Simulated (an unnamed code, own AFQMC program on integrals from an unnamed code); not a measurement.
# GeNH₃ (triplet): quantum Monte Carlo beside coupled cluster at distance Ge1–N2 = 3.447 Å, cc-pVDZ

How near does AFQMC come to the top of the ladder for GeNH₃ (triplet)?

Computed with the unnamed code, Gaussian basis, and an in-house AFQMC program on its integrals; all values are calculated. Level: cc-pVDZ, frozen cores.

To be run: PBE (unrestricted); r2SCAN (unrestricted); PBE0 (unrestricted); B3LYP (unrestricted); wB97M-V (unrestricted); B2PLYP (unrestricted); CCSD(T) on UHF; Phaseless AFQMC, CISD trial on UHF; Phaseless AFQMC, single-determinant trial on UHF; CCSD(T) on ROHF; Phaseless AFQMC, CISD trial on ROHF; Phaseless AFQMC, single-determinant trial on ROHF.

1 further run of the same task is left out (it didn't finish).

**1. The system**

The geometry derives from a PBE0/def2-TZVP stationary point (not a proven minimum). One bond is set to the value named and the two fragments are kept rigid. No spin-orbit coupling is included. The filled d shell of Ge may be among the frozen orbitals whatever the setting's name suggests; the logs give the count.

5 atoms, charge 0, spin multiplicity 3.

Atoms are counted from 1 here; the program's logs count them from 0.

Bond lengths: Ge1–H3 1.537 Å, Ge1–H4 1.537 Å, Ge1–H5 1.537 Å. Angles: H3–Ge1–H4 110.7°, H3–Ge1–H5 110.7°, H4–Ge1–H5 110.7°.

Geometry (Å):

```xyz
5

Ge   -0.5222   -0.0040    0.0016
N     2.9247    0.0222   -0.0092
H    -1.0145    1.4517    0.0047
H    -0.9939   -0.7386    1.2662
H    -1.0018   -0.7360   -1.2614
```

**2. PBE (unrestricted)**

Contents of in.yaml:

```yaml
crystal:
  periodic: [false, false, false]
  atoms:
    - {symbol: Ge, position_ang: [-0.522183, -0.003971, 0.001634]}
    - {symbol: N, position_ang: [2.924701, 0.022240, -0.009150]}
    - {symbol: H, position_ang: [-1.014470, 1.451657, 0.004689]}
    - {symbol: H, position_ang: [-0.993869, -0.738585, 1.266174]}
    - {symbol: H, position_ang: [-1.001797, -0.735961, -1.261446]}
basis:
  gaussian: {orbitals: cc-pVDZ}
magnetization: {spin_polarized: true, initial_magnetization: 2}
hamiltonian: {xc: {name: PBE}}
output: {orbitals: {seedname: orbitals}}
```

Launch:

```console
$ dft run in.yaml --threads 1 --pin off --events-out ev --progress --plain --max-ram 1382MiB
```

The log of the run:

```text
Functional definition: PBE
  name "PBE"
  cite "Perdew, Burke & Ernzerhof, Phys. Rev. Lett. 77, 3865 (1996) doi:10.1103/PhysRevLett.77.3865"
  parent pbe
  parameter kappa = 0.804
  parameter beta = 0.06672455060314922
  exchange = pbe_x(kappa = kappa, mu = beta*pi^2/3)
  correlation = pbe_c(beta = beta)
747 factors; their error is unknown
mean field evaluation 1: about -58033.5962 eV, gradient 2.6e1 eV
mean field evaluation 2: about -57937.5446 eV, gradient 6.2e1 eV
mean field evaluation 4: about -58036.2158 eV, gradient 1.6e1 eV
mean field evaluation 8: about -58039.5357 eV, gradient 8.2e-1 eV
mean field evaluation 16: about -58039.5323 eV, gradient 1.1e-3 eV
mean field evaluation 32: about -58039.5323 eV, gradient 4.9e-5 eV
mean field -58039.53226417 eV, -2132.9134701003 hartree, gradient 4.9e-5 eV, S^2 2.757421; 1 other end points of the search recorded, 0 dependent functions left out
reference -58039.53229388 eV, -2132.9134711923 hartree; 22, 20 occupied and 34, 36 virtual orbitals, 747 factors
Total energy: -58039.53229388 eV, -2132.9134711923 hartree
```

Run time: 2.6 s. Hardware: 1 thread of Arm Neoverse V2, shared host.

From the report: ⟨S²⟩ of the determinant 2.757 (pure triplet: 2.00). The determinant is far from a pure spin state, so its energy mixes those of several spin states (harmless only where they are near-degenerate, as at dissociation).

**3. r2SCAN (unrestricted)**

Changes to in.yaml since step 2:

```diff
@@ -11,3 +11,2 @@
 magnetization: {spin_polarized: true, initial_magnetization: 2}
-hamiltonian: {xc: {name: PBE}}
-output: {orbitals: {seedname: orbitals}}
+hamiltonian: {xc: {name: r2SCAN}}
```

The command is unchanged.

The log of the run:

```text
Functional definition: r2SCAN
  name "r2SCAN"
  cite "Furness, Kaplan, Ning, Perdew & Sun, J. Phys. Chem. Lett. 11, 8208 (2020) doi:10.1021/acs.jpclett.0c02405"
  cite "Furness, Kaplan, Ning, Perdew & Sun, J. Phys. Chem. Lett. 11, 9248 (2020) doi:10.1021/acs.jpclett.0c03077"
  parent r2scan
  parameter k0 = 0.174
  parameter k1 = 0.065
  parameter a1 = 4.9479
  exchange = r2scan_x(k0 = k0, k1 = k1, a1 = a1)
  correlation = r2scan_c
747 factors; their error is unknown
mean field evaluation 1: about -58044.0318 eV, gradient 2.3e1 eV
mean field evaluation 2: about -57950.7292 eV, gradient 6.3e1 eV
mean field evaluation 4: about -58048.4264 eV, gradient 6.3e0 eV
mean field evaluation 8: about -58049.3582 eV, gradient 3.1e-1 eV
mean field evaluation 16: about -58049.3476 eV, gradient 9.7e-5 eV
mean field evaluation 32: about -58049.3476 eV, gradient 1.9e-5 eV
mean field -58049.34762600 eV, -2133.2741779944 hartree, gradient 2.4e-5 eV, S^2 2.868449; 1 other end points of the search recorded, 0 dependent functions left out
reference -58049.34763588 eV, -2133.2741783574 hartree; 22, 20 occupied and 34, 36 virtual orbitals, 747 factors
Total energy: -58049.34763588 eV, -2133.2741783574 hartree
```

Run time: 4.7 s. Hardware: 1 thread of Arm Neoverse V2, shared host.

From the report: ⟨S²⟩ of the determinant 2.868 (pure triplet: 2.00). The determinant is far from a pure spin state, so its energy mixes those of several spin states (harmless only where they are near-degenerate, as at dissociation).

**4. PBE0 (unrestricted)**

Changes to in.yaml since step 3:

```diff
@@ -11,2 +11,3 @@
 magnetization: {spin_polarized: true, initial_magnetization: 2}
-hamiltonian: {xc: {name: r2SCAN}}
+hamiltonian: {xc: {name: PBE0}}
+output: {orbitals: {seedname: orbitals}}
```

Launched as before.

The log of the run:

```text
Functional definition: PBE0
  name "PBE0"
  cite "Adamo & Barone, J. Chem. Phys. 110, 6158 (1999) doi:10.1063/1.478522"
  cite "Perdew, Burke & Ernzerhof, Phys. Rev. Lett. 77, 3865 (1996) doi:10.1103/PhysRevLett.77.3865"
  parent pbe
  parameter a = 0.25
  parameter kappa = 0.804
  parameter beta = 0.06672455060314922
  exchange = (1 - a)*pbe_x(kappa = kappa, mu = beta*pi^2/3) + a*exact_x
  correlation = pbe_c(beta = beta)
591 factors; integrals over basis functions are off by at most 1.0e-3 eV
mean field evaluation 1: about -58036.9053 eV, gradient 2.0e1 eV
mean field evaluation 2: about -58020.4863 eV, gradient 4.4e1 eV
mean field evaluation 4: about -58040.9727 eV, gradient 4.1e0 eV
mean field evaluation 8: about -58041.4442 eV, gradient 5.9e-1 eV
mean field evaluation 16: about -58041.4467 eV, gradient 4.0e-4 eV
mean field evaluation 32: about -58041.4467 eV, gradient 1.6e-4 eV
mean field -58041.44668778 eV, -2132.9838238703 hartree, gradient 7.8e-5 eV, S^2 2.885074; 1 other end points of the search recorded, 0 dependent functions left out
reference -58041.44671025 eV, -2132.9838246962 hartree; 22, 20 occupied and 34, 36 virtual orbitals, 591 factors
Total energy: -58041.44671025 eV, -2132.9838246962 hartree
```

Run time: 2.6 s. Hardware: 1 thread of Arm Neoverse V2, shared host.

From the report: ⟨S²⟩ of the determinant 2.885 (pure triplet: 2.00). The determinant is far from a pure spin state, so its energy mixes those of several spin states (harmless only where they are near-degenerate, as at dissociation).

**5. B3LYP (unrestricted)**

Changes to in.yaml since step 4:

```diff
@@ -11,3 +11,2 @@
 magnetization: {spin_polarized: true, initial_magnetization: 2}
-hamiltonian: {xc: {name: PBE0}}
-output: {orbitals: {seedname: orbitals}}
+hamiltonian: {xc: {name: B3LYP}}
```

Launched as before.

The log of the run:

```text
Functional definition: B3LYP
  name "B3LYP"
  cite "Stephens, Devlin, Chabalowski & Frisch, J. Phys. Chem. 98, 11623 (1994) doi:10.1021/j100096a001"
  cite "Becke, Phys. Rev. A 38, 3098 (1988) doi:10.1103/PhysRevA.38.3098"
  cite "Lee, Yang & Parr, Phys. Rev. B 37, 785 (1988) doi:10.1103/PhysRevB.37.785"
  cite "Vosko, Wilk & Nusair, Can. J. Phys. 58, 1200 (1980) doi:10.1139/p80-159"
  parameter a0 = 0.2
  parameter ax = 0.72
  parameter ac = 0.81
  exchange = (1 - a0 - ax)*slater_x + ax*b88_x + a0*exact_x
  correlation = (1 - ac)*vwn_rpa_c + ac*lyp_c
591 factors; integrals over basis functions are off by at most 1.0e-3 eV
mean field evaluation 1: about -58046.5886 eV, gradient 2.2e1 eV
mean field evaluation 2: about -57968.2346 eV, gradient 7.1e1 eV
mean field evaluation 4: about -58050.8970 eV, gradient 7.1e0 eV
mean field evaluation 8: about -58051.6801 eV, gradient 2.9e-1 eV
mean field evaluation 16: about -58051.6807 eV, gradient 5.9e-5 eV
mean field evaluation 32: about -58051.6807 eV, gradient 3.8e-5 eV
mean field -58051.68069957 eV, -2133.3599168668 hartree, gradient 5.5e-5 eV, S^2 2.846505; 1 other end points of the search recorded, 0 dependent functions left out
reference -58051.68090836 eV, -2133.3599245398 hartree; 22, 20 occupied and 34, 36 virtual orbitals, 591 factors
Total energy: -58051.68090836 eV, -2133.3599245398 hartree
```

Run time: 2.6 s. Hardware: 1 thread of Arm Neoverse V2, shared host.

From the report: ⟨S²⟩ of the determinant 2.847 (pure triplet: 2.00). The determinant is far from a pure spin state, so its energy mixes those of several spin states (harmless only where they are near-degenerate, as at dissociation).

**6. wB97M-V (unrestricted)**

Changes to in.yaml since step 5:

```diff
@@ -11,2 +11,3 @@
 magnetization: {spin_polarized: true, initial_magnetization: 2}
-hamiltonian: {xc: {name: B3LYP}}
+hamiltonian: {xc: {name: wB97M-V}}
+output: {orbitals: {seedname: orbitals}}
```

Same command.

The log of the run:

```text
Functional definition: wB97M-V
  name "wB97M-V"
  cite "Mardirossian & Head-Gordon, J. Chem. Phys. 144, 214110 (2016) doi:10.1063/1.4952647"
  cite "Becke, J. Chem. Phys. 107, 8554 (1997) doi:10.1063/1.475007"
  cite "Vydrov & Van Voorhis, J. Chem. Phys. 133, 244103 (2010) doi:10.1063/1.3521275"
  # Of w^i u^j: cxij and so on, Table III.
  parameter omega = 0.3/bohr
  parameter cx = 0.15
  parameter cx01 = 1.007
  parameter cx10 = 0.259
  parameter css00 = 0.443
  parameter css04 = -1.437
  parameter css10 = -4.535
  parameter css20 = -3.390
  parameter css43 = 4.278
  parameter cos00 = 1.000
  parameter cos10 = 1.358
  parameter cos20 = 2.924
  parameter cos21 = -8.812
  parameter cos60 = -1.390
  parameter cos61 = 9.142
  parameter b = 6.0
  parameter c = 0.01
  gx(w, u) = 1 - cx + cx01*u + cx10*w
  gss(w, u) = css00 + css04*u^4 + css10*w + css20*w^2 + css43*w^4*u^3
  gos(w, u) = cos00 + cos10*w + (cos20 + cos21*u)*w^2 + (cos60 + cos61*u)*w^6
  exchange = spin_sum(e_x_unif_sr(omega)*gx(b97_w, b97_u_x)) + cx*exact_x_sr(omega) + exact_x_lr(omega)
  correlation = spin_sum(e_c_pw_mod_same_spin*gss(b97_w, b97_u_same))
      + integral(e_c_pw_mod_opposite_spin*gos(b97_w_opposite, b97_u_opposite)) + vv10(b, c)
591 factors; integrals over basis functions are off by at most 1.0e-3 eV
172 factors; integrals over basis functions are off by at most 1.5e-5 eV
mean field evaluation 1: about -58041.9322 eV, gradient 1.8e1 eV
mean field evaluation 2: about -58037.1157 eV, gradient 3.2e1 eV
mean field evaluation 4: about -58045.4571 eV, gradient 3.1e0 eV
mean field evaluation 8: about -58044.5570 eV, gradient 7.7e-1 eV
mean field evaluation 16: about -58046.3551 eV, gradient 7.8e-6 eV
mean field evaluation 32: about -58046.3551 eV, gradient 7.8e-6 eV
mean field -58046.35514884 eV, -2133.1642064871 hartree, gradient 7.8e-6 eV, S^2 2.910373; 1 other end points of the search recorded, 0 dependent functions left out
reference -58046.35518366 eV, -2133.1642077670 hartree; 22, 20 occupied and 34, 36 virtual orbitals, 591 factors
Total energy: -58046.35518366 eV, -2133.1642077670 hartree
```

It took 11 s on 1 thread of Arm Neoverse V2, shared host.

From the report: ⟨S²⟩ of the determinant 2.910 (pure triplet: 2.00). The determinant is far from a pure spin state, so its energy mixes those of several spin states (harmless only where they are near-degenerate, as at dissociation).

**7. B2PLYP (unrestricted)**

Changes to in.yaml since step 6:

```diff
@@ -11,3 +11,3 @@
 magnetization: {spin_polarized: true, initial_magnetization: 2}
-hamiltonian: {xc: {name: wB97M-V}}
-output: {orbitals: {seedname: orbitals}}
+hamiltonian: {xc: {name: B2PLYP}}
+correlation: {electrons: outside_noble_gas}
```

The command is unchanged.

The log of the run:

```text
Functional definition: B2PLYP
  name "B2PLYP"
  cite "Grimme, J. Chem. Phys. 124, 034108 (2006) doi:10.1063/1.2148954"
  cite "Becke, Phys. Rev. A 38, 3098 (1988) doi:10.1103/PhysRevA.38.3098"
  cite "Lee, Yang & Parr, Phys. Rev. B 37, 785 (1988) doi:10.1103/PhysRevB.37.785"
  parameter a = 0.53
  parameter c = 0.27
  exchange = (1 - a)*b88_x + a*exact_x
  correlation = (1 - c)*lyp_c + c*(mp2_os + mp2_ss)
591 factors; integrals over basis functions are off by at most 1.0e-3 eV
mean field evaluation 1: about -58031.8665 eV, gradient 1.6e1 eV
mean field evaluation 2: about -58031.8774 eV, gradient 1.6e1 eV
mean field evaluation 4: about -58034.7235 eV, gradient 3.5e0 eV
mean field evaluation 8: about -58036.0423 eV, gradient 1.8e-1 eV
mean field evaluation 16: about -58036.0435 eV, gradient 1.6e-4 eV
mean field evaluation 32: about -58036.0435 eV, gradient 9.3e-4 eV
mean field -58036.04346385 eV, -2132.7852590534 hartree, gradient 2.1e-6 eV, S^2 2.932666; 3 other end points of the search recorded, 0 dependent functions left out
15 core orbitals not correlated: weight in the atoms' cores, before any rotation towards them, 0.999 or more for the frozen orbitals, at most 0.001 for the correlated occupied ones
reference -58036.04359734 eV, -2132.7852639591 hartree; 7, 5 occupied and 34, 36 virtual orbitals, 591 factors
second order -5.45621651 eV of doubles, -0.00000000 eV of singles
Total energy: -58037.51677580 eV, -2132.8394022688 hartree
```

Run time: 6.5 s. Hardware: 1 thread of Arm Neoverse V2, shared host.

From the report: ⟨S²⟩ of the determinant 2.933 (pure triplet: 2.00). The determinant is far from a pure spin state, so its energy mixes those of several spin states (harmless only where they are near-degenerate, as at dissociation).

**8. CCSD(T) on UHF**

Changes to in.yaml since step 7:

```diff
@@ -11,3 +11,2 @@
 magnetization: {spin_polarized: true, initial_magnetization: 2}
-hamiltonian: {xc: {name: B2PLYP}}
-correlation: {electrons: outside_noble_gas}
+correlation: {method: ccsd_t, electrons: outside_noble_gas, hamiltonian_folder: ham}
```

The command is unchanged.

The log of the run:

```text
Functional definition: HF
  name "HF"
  cite "Fock, Z. Phys. 61, 126 (1930) doi:10.1007/BF01340294"
  parent pbe
  exchange = exact_x
  correlation = 0
591 factors; integrals over basis functions are off by at most 1.0e-3 eV
mean field evaluation 1: about -57994.3304 eV, gradient 1.3e1 eV
mean field evaluation 2: about -57994.3414 eV, gradient 1.3e1 eV
mean field evaluation 4: about -57997.7324 eV, gradient 6.0e0 eV
mean field evaluation 8: about -57999.0388 eV, gradient 5.8e-1 eV
mean field evaluation 16: about -57999.0433 eV, gradient 9.7e-6 eV
mean field evaluation 32: about -57994.3252 eV, gradient 1.3e1 eV
mean field evaluation 64: about -57997.3236 eV, gradient 2.6e-1 eV
mean field evaluation 96: about -57997.2280 eV, gradient 4.3e-2 eV
mean field evaluation 128: about -57997.3650 eV, gradient 1.2e0 eV
mean field evaluation 160: about -57997.1147 eV, gradient 3.6e0 eV
mean field evaluation 192: about -57997.4374 eV, gradient 1.4e-1 eV
mean field evaluation 224: about -57995.9570 eV, gradient 1.3e1 eV
mean field evaluation 256: about -57987.1966 eV, gradient 1.9e1 eV
mean field evaluation 288: about -57997.2361 eV, gradient 1.7e-2 eV
mean field evaluation 320: about -57994.4151 eV, gradient 9.6e0 eV
mean field evaluation 352: about -57995.3229 eV, gradient 7.6e-4 eV
mean field evaluation 384: about -57995.1115 eV, gradient 4.6e-4 eV
mean field evaluation 416: about -57997.4253 eV, gradient 5.4e-1 eV
mean field evaluation 448: about -57997.2362 eV, gradient 3.8e-4 eV
mean field evaluation 480: about -57997.2361 eV, gradient 5.0e-2 eV
mean field evaluation 512: about -57995.1115 eV, gradient 4.7e-4 eV
mean field evaluation 544: about -57994.8467 eV, gradient 4.1e0 eV
mean field evaluation 576: about -57995.0339 eV, gradient 2.4e0 eV
mean field evaluation 608: about -57990.3295 eV, gradient 1.4e1 eV
mean field evaluation 640: about -57992.8451 eV, gradient 4.3e-2 eV
mean field evaluation 672: about -57999.0433 eV, gradient 6.2e-3 eV
mean field evaluation 704: about -57999.0335 eV, gradient 7.0e-1 eV
mean field evaluation 736: about -57997.2339 eV, gradient 2.2e0 eV
mean field evaluation 768: about -57997.3639 eV, gradient 2.2e-1 eV
mean field evaluation 800: about -57997.4378 eV, gradient 2.8e-4 eV
mean field evaluation 832: about -57995.3229 eV, gradient 9.7e-4 eV
mean field evaluation 864: about -57995.1391 eV, gradient 6.7e-2 eV
mean field evaluation 896: about -57995.2504 eV, gradient 1.1e-1 eV
mean field -57999.04330893 eV, -2131.4255284396 hartree, gradient 9.7e-6 eV, S^2 2.972345; 10 other end points of the search recorded, 0 dependent functions left out
determinant -57999.04330893 eV, -2131.4255284396 hartree, with singles and doubles -58004.62024331 eV, -2131.6304769979 hartree
determinant -57997.43776111 eV, -2131.3665256455 hartree, with singles and doubles -58003.56725848 eV, -2131.5917805193 hartree
determinant -57997.23615904 eV, -2131.3591169060 hartree, with singles and doubles -58003.47957179 eV, -2131.5885580926 hartree
15 core orbitals not correlated: weight in the atoms' cores, before any rotation towards them, 0.999 or more for the frozen orbitals, at most 0.000 for the correlated occupied ones
reference -57999.04330893 eV, -2131.4255284396 hartree; 7, 5 occupied and 34, 36 virtual orbitals, 591 factors
second order -4.43881485 eV of doubles, -0.00000000 eV of singles
cycle   1  -5.57710430 eV  change   -1.7e-4 eV  update   1.9e-3
cycle   2  -5.57846349 eV  change   -1.4e-3 eV  update   1.7e-3
cycle   3  -5.57882382 eV  change   -3.6e-4 eV  update   1.1e-3
cycle   4  -5.57913276 eV  change   -3.1e-4 eV  update   6.5e-4
cycle   5  -5.57979504 eV  change   -6.6e-4 eV  update   4.6e-4
cycle   6  -5.58021372 eV  change   -4.2e-4 eV  update   3.3e-4
cycle   7  -5.58000188 eV  change    2.1e-4 eV  update   1.7e-4
cycle   8  -5.57980174 eV  change    2.0e-4 eV  update   4.5e-5
cycle   9  -5.57980218 eV  change   -4.4e-7 eV  update   1.8e-5
cycle  10  -5.57981840 eV  change   -1.6e-5 eV  update   7.0e-6
cycle  11  -5.57982530 eV  change   -6.9e-6 eV  update   2.6e-6
perturbative correction -0.08053442 eV, -0.0029595855 hartree
Total energy: -58004.70366865 eV, -2131.6335428226 hartree
```

Wall time 17 s (1 thread of Arm Neoverse V2, shared host).

From the report: ⟨S²⟩ of the determinant 2.972 (pure triplet: 2.00); correlation -5.6604 eV; T1 0.011; largest double amplitude 0.04. The determinant is far from a pure spin state, so its energy mixes those of several spin states (harmless only where they are near-degenerate, as at dissociation).

This run also writes the integrals to the folder ham.

**9. Phaseless AFQMC, CISD trial on UHF**

It reads the integrals that the CCSD(T) run on this determinant wrote.

Launch:

```console
$ afqmc ham --method phaseless --trial cisd --walkers 60 --populations 1 --least-time 40 --time-step 0.005 --steps-per-block 50 --equilibration-blocks 40 --max-blocks 300 --target-error 0.00084 --factor-cut 1e-05 --start spin_pure --seed 2580 --release-times 0.24,0.51,0.99,1.62,2.4 --release-step 0.03 --release-every 4 --taylor-order 6
```

The log of the run:

```text
orbitals 41  electrons 7 5  factors 307 of 591
reference energy -2131.42552844 Eh
CCSD correlation -0.20505486 Eh in 16 cycles, weight of the determinant in the CISD state 0.9014
energy of the start -2131.619958 Eh
 block  time / (1/Eh)  mean weight  energy / Eh
     1     0.250  1.0012  -2131.623189
     2     0.500  0.9979  -2131.627794
     3     0.750  1.0009  -2131.630304
     4     1.000  0.9999  -2131.632307
     5     1.250  1.0015  -2131.632668
     6     1.500  0.9982  -2131.634395
     7     1.750  1.0001  -2131.635684
     8     2.000  1.0015  -2131.634787
     9     2.250  0.9993  -2131.635716
    10     2.500  0.9972  -2131.635487
    11     2.750  1.0001  -2131.630943
    16     4.000  1.0001  -2131.637973
    21     5.250  1.0002  -2131.633999
    26     6.500  1.0007  -2131.641852
    31     7.750  0.9989  -2131.636520
    36     9.000  1.0007  -2131.635367
    41    10.250  1.0018  -2131.637229
    46    11.500  0.9990  -2131.634850
    51    12.750  0.9996  -2131.636447
    56    14.000  1.0004  -2131.641190
    61    15.250  0.9996  -2131.633234
    66    16.500  0.9993  -2131.638149
    71    17.750  1.0012  -2131.635656
    76    19.000  0.9996  -2131.637427
    81    20.250  0.9998  -2131.634370
    86    21.500  1.0022  -2131.638903
    91    22.750  0.9992  -2131.635712
    96    24.000  1.0005  -2131.636609
   101    25.250  0.9989  -2131.634387
   106    26.500  0.9974  -2131.638138
   111    27.750  1.0019  -2131.635085
   116    29.000  0.9996  -2131.634752
   121    30.250  0.9994  -2131.634501
   126    31.500  1.0013  -2131.635215
   131    32.750  0.9993  -2131.634331
   136    34.000  0.9994  -2131.635048
   141    35.250  0.9983  -2131.634202
   146    36.500  0.9963  -2131.633443
   151    37.750  1.0027  -2131.641739
   156    39.000  0.9994  -2131.633155
   161    40.250  0.9999  -2131.633925
   166    41.500  1.0003  -2131.635378
   171    42.750  0.9980  -2131.635519
   176    44.000  0.9984  -2131.638213
   181    45.250  0.9989  -2131.633338
   186    46.500  1.0004  -2131.634419
   191    47.750  1.0007  -2131.635608
   196    49.000  0.9996  -2131.633930
blocks merged  error / Eh  count
     1  0.000188  160
     2  0.000236  80
     4  0.000272  40
     8  0.000288  20
    16  0.000347  10
released: time / (1/Eh)  energy / Eh  error  mean overlap
  0.24  -2131.636133  0.000396  1.0051
  0.51  -2131.635793  0.000315  1.0233
  0.99  -2131.636053  0.000341  1.0111
  1.62  -2131.636743  0.000438  0.9849
  2.40  -2131.635838  0.000582  1.0348
energy -2131.636078 +/- 0.000288 Eh
```

Energy -58004.7726 ± 0.0078 eV. Caveats: constraint bias not in the error. The error still grows with block length (0.0074 to 0.0094 eV), so the bar may be too small.

[end of part 1 of 2]
